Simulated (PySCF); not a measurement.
**How the numerical set-up moves the result for FrN (triplet)**

The method stays; parts of the set-up, such as the basis or the Hamiltonian, are changed.

Method: method and basis as typed in the scripts; program: PySCF 2.14.0.

6 further runs of the same task are left out: 1 for a known fault of the program, 5 that didn't finish.

### 1 The starting structure

FrN (triplet): 2 atoms, charge 0, spin multiplicity 3.

Bond lengths: Fr1–N2 2.860 Å.

### 2 The base run

Input file input.py:

```python
from pyscf import gto, dft

mol = gto.M(
    atom='Fr 0 0 0; N 0 0 2.86',
    basis='crenbl',
    ecp={'Fr': 'crenbl', 'N': 'crenbl'},
    charge=0,
    spin=2,
    symmetry=True,
    verbose=4,
)
mf = dft.ROKS(mol, xc='camb3lyp')
mf.kernel()
mf.dip_moment()
print('orbital energies (hartree):', mf.mo_energy[..., max(0, mol.nelec[1]-3):mol.nelec[0]+3].round(4))
```

On the command line:

```sh
> OMP_NUM_THREADS=1 python input.py
```

The log of this run is left out.

Base result: E(SCF) = -28.950988 Eh, 12 cycles, μ = 8.72 D.

The bond length is a typed value, not an optimised one. The triplet is typed in the script; nothing here shows that it is the ground state.

### 3 Cartesian functions on

Variant 1 changes Cartesian functions: off → on.

Edit input.py of step 2 so:

```diff
@@ -9,2 +9,3 @@
     symmetry=True,
+    cart=True,
     verbose=4,
```

On the command line:

```sh
> OMP_NUM_THREADS=1 python input.py
```

Standard output (excerpt; [...] marks lines left out):

```text
[lines on the frontier levels of each cycle are left out]
WARN: This version does not support symmetry Coov for cartesian GTO basis. Its subgroup C2v is used

PySCF version 2.14.0

[INPUT] verbose = 4
[INPUT] num. atoms = 2
[INPUT] num. electrons = 14
[INPUT] charge = 0
[INPUT] spin (= nelec alpha-beta = 2S) = 2
[INPUT] symmetry True subgroup None
[INPUT] Mole.unit = angstrom
[INPUT] Cartesian GTO integrals (6d 10f)
[INPUT] Symbol           X                Y                Z      unit          X                Y                Z       unit  Magmom
[INPUT]  1 Fr     0.000000000000   0.000000000000   0.000000000000 AA    0.000000000000   0.000000000000   0.000000000000 Bohr   0.0
[INPUT]  2 N      0.000000000000   0.000000000000   2.860000000000 AA    0.000000000000   0.000000000000   5.404616716256 Bohr   0.0

nuclear repulsion = 8.32621485713287
point group symmetry = Coov, use subgroup C2v
symmetry origin: [0.         0.         0.40247146]
symmetry axis x: [1. 0. 0.]
symmetry axis y: [0. 1. 0.]
symmetry axis z: [0. 0. 1.]
num. orbitals of irrep A1 = 30
num. orbitals of irrep A2 = 4
num. orbitals of irrep B1 = 13
num. orbitals of irrep B2 = 13
number of shells = 22
number of NR pGTOs = 60
number of NR cGTOs = 60
basis = crenbl
ecp = {'Fr': 'crenbl', 'N': 'crenbl'}

******** <class 'pyscf.dft.rks_symm.SymAdaptedROKS'> ********
method = SymAdaptedROKS
initial guess = minao
damping factor = 0
level_shift factor = 0
DIIS = <class 'pyscf.scf.diis.CDIIS'>
diis_start_cycle = 1
diis_space = 8
diis_damp = 0
SCF conv_tol = 1e-09
SCF conv_tol_grad = None
SCF max_cycles = 50
direct_scf = True
direct_scf_tol = 1e-13
num. doubly occ = 6  num. singly occ = 2
XC library pyscf.dft.libxc version 7.0.0
    S. Lehtola, C. Steigemann, M. J.T. Oliveira, and M. A.L. Marques.,  SoftwareX 7, 1–5 (2018)
XC functionals = camb3lyp
    T. Yanai, D. P. Tew, and N. C. Handy.,  Chem. Phys. Lett. 393, 51 (2004)
radial grids:
    Treutler-Ahlrichs [JCP 102, 346 (1995); DOI:10.1063/1.469408] (M4) radial grids

becke partition: Becke, JCP 88, 2547 (1988); DOI:10.1063/1.454033
pruning grids: <function nwchem_prune>
grids dens level: 3
symmetrized grids: True
atomic radii adjust function: <function treutler_atomic_radii_adjust>
small_rho_cutoff = 0
Freeze 0 electrons in irreps []
    14 free electrons in irreps A1 A2 B1 B2
Set gradient conv threshold to 3.16228e-05
tot grids = 40144
init E= -19.4024230246788
irrep 0: 1 small eigenvectors of overlap matrix removed
cycle= 1 E= -28.9126366812641  delta_E= -9.51  |g|= 0.35  |ddm|= 1.68e+04
cycle= 2 E= -28.7753476334372  delta_E= 0.137  |g|= 0.601  |ddm|= 5.07
cycle= 3 E= -28.9509147261753  delta_E= -0.176  |g|= 0.14  |ddm|= 2.01
cycle= 4 E= -28.9581558563929  delta_E= -0.00724  |g|= 0.0206  |ddm|= 0.237
cycle= 5 E= -28.9584911774284  delta_E= -0.000335  |g|= 0.0103  |ddm|= 0.156
cycle= 6 E= -28.9585506654104  delta_E= -5.95e-05  |g|= 0.00204  |ddm|= 0.0389
cycle= 7 E= -28.9585567930282  delta_E= -6.13e-06  |g|= 0.000416  |ddm|= 0.0219
cycle= 8 E= -28.9585571969627  delta_E= -4.04e-07  |g|= 0.000245  |ddm|= 0.00724
cycle= 9 E= -28.9585573755517  delta_E= -1.79e-07  |g|= 0.000122  |ddm|= 0.00221
cycle= 10 E= -28.9585574348215  delta_E= -5.93e-08  |g|= 3.48e-05  |ddm|= 0.00178
cycle= 11 E= -28.9585574397954  delta_E= -4.97e-09  |g|= 1.11e-05  |ddm|= 0.000708
cycle= 12 E= -28.9585574400272  delta_E= -2.32e-10  |g|= 7.9e-06  |ddm|= 0.000101
Extra cycle  E= -28.9585574399813  delta_E= 4.6e-11  |g|= 1.36e-05  |ddm|= 5.16e-05
converged SCF energy = -28.9585574399813
Dipole moment(X, Y, Z, Debye):  0.00000,  0.00000, -8.87133
orbital energies (hartree): [-0.5508 -0.527  -0.1717 -0.0733 -0.0733 -0.0268  0.0134  0.0134]
```

Wall time 4.5 s (1 thread of AMD EPYC 7R43, shared host).

This run: E(SCF) = -28.958557 Eh (-0.2060 eV from the base), 12 cycles, μ = 8.87 D.

### 4 Integration grid 6

Variant 2 changes integration grid: default → 6.

Edit input.py of step 2 so:

```diff
@@ -12,2 +12,3 @@
 mf = dft.ROKS(mol, xc='camb3lyp')
+mf.grids.level = 6
 mf.kernel()
```

On the command line:

```sh
> OMP_NUM_THREADS=1 python input.py
```

Standard output (excerpt; [...] marks lines left out):

```text
[lines on the frontier levels of each cycle are left out]
[... 14 set-up lines left out, the same as in an earlier log ...]
point group symmetry = Coov
[... 4 set-up lines left out, the same as in an earlier log ...]
num. orbitals of irrep A1 = 22
num. orbitals of irrep E1x = 13
num. orbitals of irrep E1y = 13
num. orbitals of irrep E2x = 4
num. orbitals of irrep E2y = 4
[... 1 set-up line left out, the same as in an earlier log ...]
number of NR pGTOs = 56
number of NR cGTOs = 56
[... 27 set-up lines left out, the same as in an earlier log ...]
grids dens level: 6
[... 4 set-up lines left out, the same as in an earlier log ...]
    14 free electrons in irreps A1 E1x E1y E2x E2y
[... 1 set-up line left out, the same as in an earlier log ...]
tot grids = 139488
init E= -17.5264980248518
cycle= 1 E= -28.9082216216723  delta_E= -11.4  |g|= 0.338  |ddm|=   30
cycle= 2 E= -28.7278142636802  delta_E= 0.18  |g|= 0.664  |ddm|= 2.12
cycle= 3 E= -28.9450283792027  delta_E= -0.217  |g|= 0.123  |ddm|= 1.38
cycle= 4 E= -28.9506281074921  delta_E= -0.0056  |g|= 0.0202  |ddm|= 0.689
cycle= 5 E= -28.9509267928468  delta_E= -0.000299  |g|= 0.0101  |ddm|= 0.154
cycle= 6 E= -28.9509826594093  delta_E= -5.59e-05  |g|= 0.00192  |ddm|= 0.066
cycle= 7 E= -28.9509882424324  delta_E= -5.58e-06  |g|= 0.000506  |ddm|= 0.0242
cycle= 8 E= -28.9509884308293  delta_E= -1.88e-07  |g|= 0.000412  |ddm|= 0.00667
cycle= 9 E= -28.9509891392454  delta_E= -7.08e-07  |g|= 0.00013  |ddm|= 0.00344
cycle= 10 E= -28.9509891984344  delta_E= -5.92e-08  |g|= 4.34e-05  |ddm|= 0.00199
cycle= 11 E= -28.9509892066635  delta_E= -8.23e-09  |g|= 1.66e-05  |ddm|= 0.000831
cycle= 12 E= -28.9509892070865  delta_E= -4.23e-10  |g|= 7.51e-06  |ddm|= 0.000122
Extra cycle  E= -28.9509892070558  delta_E= 3.07e-11  |g|= 1.18e-05  |ddm|= 5.39e-05
converged SCF energy = -28.9509892070558
Dipole moment(X, Y, Z, Debye):  0.00000,  0.00000, -8.71699
orbital energies (hartree): [-0.5523 -0.5276 -0.1681 -0.0708 -0.0708 -0.0264  0.0113  0.0113]
```

Wall time 12 s (1 thread of AMD EPYC 7R43, shared host); peak memory 0.29 GiB.

Result: E(SCF) = -28.950989 Eh (no change), 12 cycles, μ = 8.72 D.

### 5 Comparison

| run | E(SCF) (hartree) | from base (eV) | cycles | SCF dipole (D) | functions |
| --- | --- | --- | --- | --- | --- |
| base | -28.950988 | 0 | 12 | 8.72 | 56 |
| Cartesian functions on | -28.958557 | -0.2060 | 12 | 8.87 | 60 |
| integration grid 6 | -28.950989 | 0.0000 | 12 | 8.72 | 56 |

Wall time on 1 thread of AMD EPYC 7R43, shared host, start-up included: base 4.4 s; Cartesian functions on 4.5 s; integration grid 6 12 s.

No change of the SCF energy comes from integration grid 6.
